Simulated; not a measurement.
# CH3BN2O: single points with varied inputs, part 2 of 2

Gaussian basis; the settings change from run to run. The steps go on from the part before.

**7. B97/6-31G***

Set apart from the defaults: charge +1, multiplicity 2.

The input, in.yaml:

```yaml
crystal:
  periodic: [false, false, false]
  atoms:
    - {symbol: N, position_ang: [1.543987, -1.650125, 1.312472]}
    - {symbol: C, position_ang: [0.830176, -0.971610, 0.716901]}
    - {symbol: B, position_ang: [-0.161666, -0.085918, -0.098275]}
    - {symbol: N, position_ang: [0.101251, 1.273303, -0.230786]}
    - {symbol: O, position_ang: [-1.266610, -0.641758, -0.668991]}
    - {symbol: H, position_ang: [0.904239, 1.717379, 0.175177]}
    - {symbol: H, position_ang: [-0.507513, 1.885735, -0.746138]}
    - {symbol: H, position_ang: [-1.351761, -1.584205, -0.516159]}
basis:
  gaussian: {orbitals: "6-31G*"}
total_charge: 1
magnetization: {spin_polarized: true, initial_magnetization: 1}
hamiltonian: {xc: {name: B97}}
output: {forces: true}
```

Command:

```console
dft run in.yaml --threads 2 --pin off --events-out ev --progress --plain --max-ram 4352MiB
```

The log of the run:

```text
Functional definition: B97
  name "B97"
  cite "Becke, J. Chem. Phys. 107, 8554 (1997) doi:10.1063/1.475007"
  parameter cx = 0.1943
  parameter cx0 = 0.8094
  parameter cx1 = 0.5073
  parameter cx2 = 0.7481
  parameter css0 = 0.1737
  parameter css1 = 2.3487
  parameter css2 = -2.4868
  parameter cos0 = 0.9454
  parameter cos1 = 0.7471
  parameter cos2 = -4.5961
  exchange = spin_sum(e_x_unif_s*poly(b97_u_x, cx0, cx1, cx2)) + cx*exact_x
  correlation = spin_sum(e_c_pw_same_spin*poly(b97_u_same, css0, css1, css2))
      + integral(e_c_pw_opposite_spin*poly(b97_u_opposite, cos0, cos1, cos2))
780 factors; integrals over basis functions are off by at most 7.2e-4 eV
mean field evaluation 1: about -6767.2413 eV, gradient 5.4e1 eV
mean field evaluation 2: about -6738.5070 eV, gradient 9.2e1 eV
mean field evaluation 4: about -6777.9421 eV, gradient 8.2e0 eV
mean field evaluation 8: about -6778.2934 eV, gradient 1.1e0 eV
mean field evaluation 16: about -6778.5050 eV, gradient 1.1e-2 eV
mean field evaluation 32: about -6774.9940 eV, gradient 2.0e1 eV
mean field -6778.50496363 eV, -249.1054627776 hartree, gradient 1.0e-5 eV, S^2 0.760770; 7 other end points of the search recorded, 0 dependent functions left out
the calculation of the forces begins
reference -6778.50497662 eV, -249.1054632551 hartree; 18, 17 occupied and 63, 64 virtual orbitals, 780 factors
Total energy: -6778.50497662 eV, -249.1054632551 hartree
Atom 0 at     1.543987    -1.650125     1.312472 Å, force     1.641532    -1.545064     1.366352 eV/Å
Atom 1 at     0.830176    -0.971610     0.716901 Å, force    -1.743850     2.057452    -1.542653 eV/Å
Atom 2 at    -0.161666    -0.085918    -0.098275 Å, force    -0.447456    -4.380602     0.678000 eV/Å
Atom 3 at     0.101251     1.273303    -0.230786 Å, force    -0.020739     1.785138    -0.403601 eV/Å
Atom 4 at    -1.266610    -0.641758    -0.668991 Å, force     0.550448     1.787160    -0.046044 eV/Å
Atom 5 at     0.904239     1.717379     0.175177 Å, force     0.820086     0.498960     0.404729 eV/Å
Atom 6 at    -0.507513     1.885735    -0.746138 Å, force    -0.594812     0.690294    -0.523579 eV/Å
Atom 7 at    -1.351761    -1.584205    -0.516159 Å, force    -0.205208    -0.893339     0.066796 eV/Å
Dipole moment:    -0.343513     1.035954    -0.441766 e Å
```

Run time: 11 s. Hardware: 2 threads of Arm Neoverse V1, shared host; peak memory 0.36 GiB.

Largest force 4.455 eV/Å, ⟨S²⟩ 0.761.

**8. r2SCAN0/def2-TZVPD**

Set apart from the defaults: a point charge of 2.00 e beside it, D3(BJ) with three-body dispersion.

Edit in.yaml of step 7 so:

```diff
@@ -12,6 +12,3 @@
 basis:
-  gaussian: {orbitals: "6-31G*"}
-total_charge: 1
-magnetization: {spin_polarized: true, initial_magnetization: 1}
-hamiltonian: {xc: {name: B97}}
-output: {forces: true}
+  gaussian: {orbitals: def2-TZVPD, point_charges: [{charge: 2.00, position_ang: [4.169, 0.214, 0.204]}]}
+hamiltonian: {xc: {name: r2SCAN0}, dispersion: d3bjatm}
```

The command is unchanged.

The log of the run:

```text
Functional definition: r2SCAN0
  name "r2SCAN0"
  cite "Bursch, Neugebauer, Ehlert & Grimme, J. Chem. Phys. 156, 134105 (2022) doi:10.1063/5.0086040"
  cite "Furness, Kaplan, Ning, Perdew & Sun, J. Phys. Chem. Lett. 11, 8208 (2020) doi:10.1021/acs.jpclett.0c02405"
  cite "Furness, Kaplan, Ning, Perdew & Sun, J. Phys. Chem. Lett. 11, 9248 (2020) doi:10.1021/acs.jpclett.0c03077"
  parent r2scan
  parameter a = 0.25
  parameter k0 = 0.174
  parameter k1 = 0.065
  parameter a1 = 4.9479
  exchange = (1 - a)*r2scan_x(k0 = k0, k1 = k1, a1 = a1) + a*exact_x
  correlation = r2scan_c
1034 factors; their error is unknown
mean field evaluation 1: about -6781.9438 eV, gradient 7.1e1 eV
mean field evaluation 2: about -6753.6604 eV, gradient 1.1e2 eV
mean field evaluation 4: about -6790.3972 eV, gradient 1.6e1 eV
mean field evaluation 8: about -6790.9805 eV, gradient 1.7e-1 eV
mean field evaluation 16: about -6791.0020 eV, gradient 2.1e-3 eV
mean field -6791.00196402 eV, -249.5647190714 hartree, gradient 4.5e-5 eV, S^2 0.000000; 0 other end points of the search recorded, 0 dependent functions left out
reference -6791.00198375 eV, -249.5647197963 hartree; 18, 18 occupied and 197, 197 virtual orbitals, 1034 factors
Total energy: -6791.04432841 eV, -249.5662759338 hartree
```

It took 7.5 s on 2 threads of Arm Neoverse V1, shared host; peak memory 0.47 GiB.

**9. r2SCAN0/aug-pcseg-2**

This run has multiplicity 3, D3(BJ) dispersion.

Edit in.yaml of step 8 so:

```diff
@@ -12,3 +12,4 @@
 basis:
-  gaussian: {orbitals: def2-TZVPD, point_charges: [{charge: 2.00, position_ang: [4.169, 0.214, 0.204]}]}
-hamiltonian: {xc: {name: r2SCAN0}, dispersion: d3bjatm}
+  gaussian: {orbitals: aug-pcseg-2}
+magnetization: {spin_polarized: true, initial_magnetization: 2}
+hamiltonian: {xc: {name: r2SCAN0}, dispersion: d3bj}
```

Same command.

The log of the run:

```text
Warning: the engine holds no damping parameters fitted to this dispersion correction and functional, so the run takes those fitted to r2scan0 beside the three-body term, which d3bj leaves out (hamiltonian.dispersion, under Limitations)
Functional definition: r2SCAN0
  name "r2SCAN0"
  cite "Bursch, Neugebauer, Ehlert & Grimme, J. Chem. Phys. 156, 134105 (2022) doi:10.1063/5.0086040"
  cite "Furness, Kaplan, Ning, Perdew & Sun, J. Phys. Chem. Lett. 11, 8208 (2020) doi:10.1021/acs.jpclett.0c02405"
  cite "Furness, Kaplan, Ning, Perdew & Sun, J. Phys. Chem. Lett. 11, 9248 (2020) doi:10.1021/acs.jpclett.0c03077"
  parent r2scan
  parameter a = 0.25
  parameter k0 = 0.174
  parameter k1 = 0.065
  parameter a1 = 4.9479
  exchange = (1 - a)*r2scan_x(k0 = k0, k1 = k1, a1 = a1) + a*exact_x
  correlation = r2scan_c
1142 factors; their error is unknown
mean field evaluation 1: about -6774.6315 eV, gradient 4.6e1 eV
mean field evaluation 2: about -6743.0172 eV, gradient 7.7e1 eV
mean field evaluation 4: about -6783.0400 eV, gradient 9.9e0 eV
mean field evaluation 8: about -6783.8810 eV, gradient 6.5e-1 eV
mean field evaluation 16: about -6784.0778 eV, gradient 1.5e0 eV
mean field evaluation 32: about -6784.0861 eV, gradient 1.5e0 eV
mean field -6784.09952210 eV, -249.3110590094 hartree, gradient 1.8e-5 eV, S^2 2.011233; 6 other end points of the search recorded, 0 dependent functions left out
reference -6784.09954910 eV, -249.3110600017 hartree; 19, 17 occupied and 280, 282 virtual orbitals, 1142 factors
Total energy: -6784.14199607 eV, -249.3126198991 hartree
```

Wall time 65 s (2 threads of Arm Neoverse V1, shared host); peak memory 1.3 GiB.

⟨S²⟩ 2.011.

**10. B97M-V/6-31G**

Options: atoms shaken by 0.08 Å, the search for lower states set to light.

The input, in.yaml:

```yaml
crystal:
  periodic: [false, false, false]
  atoms:
    - {symbol: N, position_ang: [1.708814, -1.727089, 1.384091]}
    - {symbol: C, position_ang: [0.787104, -0.955124, 0.887705]}
    - {symbol: B, position_ang: [-0.088349, -0.001455, -0.215413]}
    - {symbol: N, position_ang: [0.162940, 1.290308, -0.184243]}
    - {symbol: O, position_ang: [-1.274820, -0.611099, -0.766416]}
    - {symbol: H, position_ang: [0.688903, 1.827213, 0.300646]}
    - {symbol: H, position_ang: [-0.433255, 2.033334, -0.709109]}
    - {symbol: H, position_ang: [-1.385617, -1.391115, -0.538881]}
basis:
  gaussian: {orbitals: 6-31G}
hamiltonian: {xc: {name: B97M-V}}
scf: {lower_state_search: light}
output: {forces: true}
```

Launched as before.

The log of the run:

```text
Functional definition: B97M-V
  name "B97M-V"
  cite "Mardirossian & Head-Gordon, J. Chem. Phys. 142, 074111 (2015) doi:10.1063/1.4907719"
  cite "Becke, J. Chem. Phys. 107, 8554 (1997) doi:10.1063/1.475007"
  cite "Vydrov & Van Voorhis, J. Chem. Phys. 133, 244103 (2010) doi:10.1063/1.3521275"
  # Of w^i u^j: cxij and so on, Table III.
  parameter cx00 = 1.000
  parameter cx01 = 1.308
  parameter cx02 = 1.901
  parameter cx10 = 0.416
  parameter cx11 = 3.070
  parameter css00 = 1.000
  parameter css02 = -1.855
  parameter css10 = -5.668
  parameter css32 = -20.497
  parameter css42 = -20.364
  parameter cos00 = 1.000
  parameter cos01 = 1.573
  parameter cos03 = -6.298
  parameter cos10 = 2.535
  parameter cos32 = -6.427
  parameter b = 6.0
  parameter c = 0.01
  gx(w, u) = cx00 + cx01*u + cx02*u^2 + (cx10 + cx11*u)*w
  gss(w, u) = css00 + css02*u^2 + css10*w + (css32*w^3 + css42*w^4)*u^2
  gos(w, u) = cos00 + cos01*u + cos03*u^3 + cos10*w + cos32*w^3*u^2
  exchange = spin_sum(e_x_unif_s*gx(b97_w, b97_u_x))
  correlation = spin_sum(e_c_pw_mod_same_spin*gss(b97_w, b97_u_same))
      + integral(e_c_pw_mod_opposite_spin*gos(b97_w_opposite, b97_u_opposite)) + vv10(b, c)
688 factors; integrals over basis functions are off by at most 4.7e-4 eV
mean field evaluation 1: about -6775.7213 eV, gradient 7.3e1 eV
mean field evaluation 2: about -6746.5722 eV, gradient 1.3e2 eV
mean field evaluation 4: about -6785.6277 eV, gradient 7.6e0 eV
mean field evaluation 8: about -6785.7608 eV, gradient 1.5e-1 eV
mean field evaluation 16: about -6785.7609 eV, gradient 9.1e-6 eV
mean field -6785.76088636 eV, -249.3721130197 hartree, gradient 9.1e-6 eV, S^2 0.000000; 0 other end points of the search recorded, 0 dependent functions left out
the calculation of the forces begins
reference -6785.76091720 eV, -249.3721141533 hartree; 18, 18 occupied and 33, 33 virtual orbitals, 688 factors
Total energy: -6785.76091720 eV, -249.3721141533 hartree
Atom 0 at     1.708814    -1.727089     1.384091 Å, force    -6.961505     5.673183    -3.367767 eV/Å
Atom 1 at     0.787104    -0.955124     0.887705 Å, force     6.179149    -4.581377     1.403241 eV/Å
Atom 2 at    -0.088349    -0.001455    -0.215413 Å, force    -1.708932    -5.246304     2.391285 eV/Å
Atom 3 at     0.162940     1.290308    -0.184243 Å, force    -5.639703     2.648695    -5.916816 eV/Å
Atom 4 at    -1.274820    -0.611099    -0.766416 Å, force     3.861553    13.060276    -2.988829 eV/Å
Atom 5 at     0.688903     1.827213     0.300646 Å, force     5.325433     3.247916     4.556518 eV/Å
Atom 6 at    -0.433255     2.033334    -0.709109 Å, force     0.871113    -2.532754     0.662368 eV/Å
Atom 7 at    -1.385617    -1.391115    -0.538881 Å, force    -1.927107   -12.269635     3.260000 eV/Å
Dipole moment:    -0.306014     0.685286    -0.267421 e Å
```

Run time: 3.5 s. Hardware: 2 threads of Arm Neoverse V1, shared host; peak memory 0.36 GiB.

Largest force 13.943 eV/Å, dipole 3.83 D.

**11. All runs side by side**

```tsv
level	charge	multiplicity	geometry	functions	energy (eV)	time
rPW86-PBE/pcseg-2	0	3	relaxed	192	-6803.164	79 s
r2SCANh/ANO-RCC-VTZP	0	1	relaxed	192	-6794.323	8 s
PBE0/6-31G	-1	2	relaxed	51	-6779.697	3.4 s
LC-wPBE/pcseg-2	0	1	scaled	192	-6779.262	3.1 s
PBEsol/def2-TZVPP	0	1	relaxed	197	-6760.554	2.4 s
B97/6-31G*	1	2	relaxed	81	-6778.505	11 s
r2SCAN0/def2-TZVPD	0	1	relaxed, point charge	215	-6791.044	7.5 s
r2SCAN0/aug-pcseg-2	0	3	relaxed	299	-6784.142	65 s
B97M-V/6-31G	0	1	shaken	51	-6785.761	3.5 s
```

**12. Summary of results**

What follows sums up all 2 parts.

| quantity | value |
| --- | --- |
| runs | 9 |
| quickest | PBEsol/def2-TZVPP, 2.4 s |
| slowest | rPW86-PBE/pcseg-2, 79 s |
| spread of total energies, same state and geometry | 33.8 eV |

**Reading.** Run time spans a factor of 33, from PBEsol/def2-TZVPP to rPW86-PBE/pcseg-2. The jobs differ in tasks and options as well as level. Total energies at one charge and spin differ by 34 eV between levels, so only differences within one level mean anything. At the PBE0-D4/def2-TZVP geometry and in the same state, runs without warnings or point charges leave forces up to 1.53 eV/Å (PBEsol/def2-TZVPP), against 16.0 eV/Å where the atoms were moved.
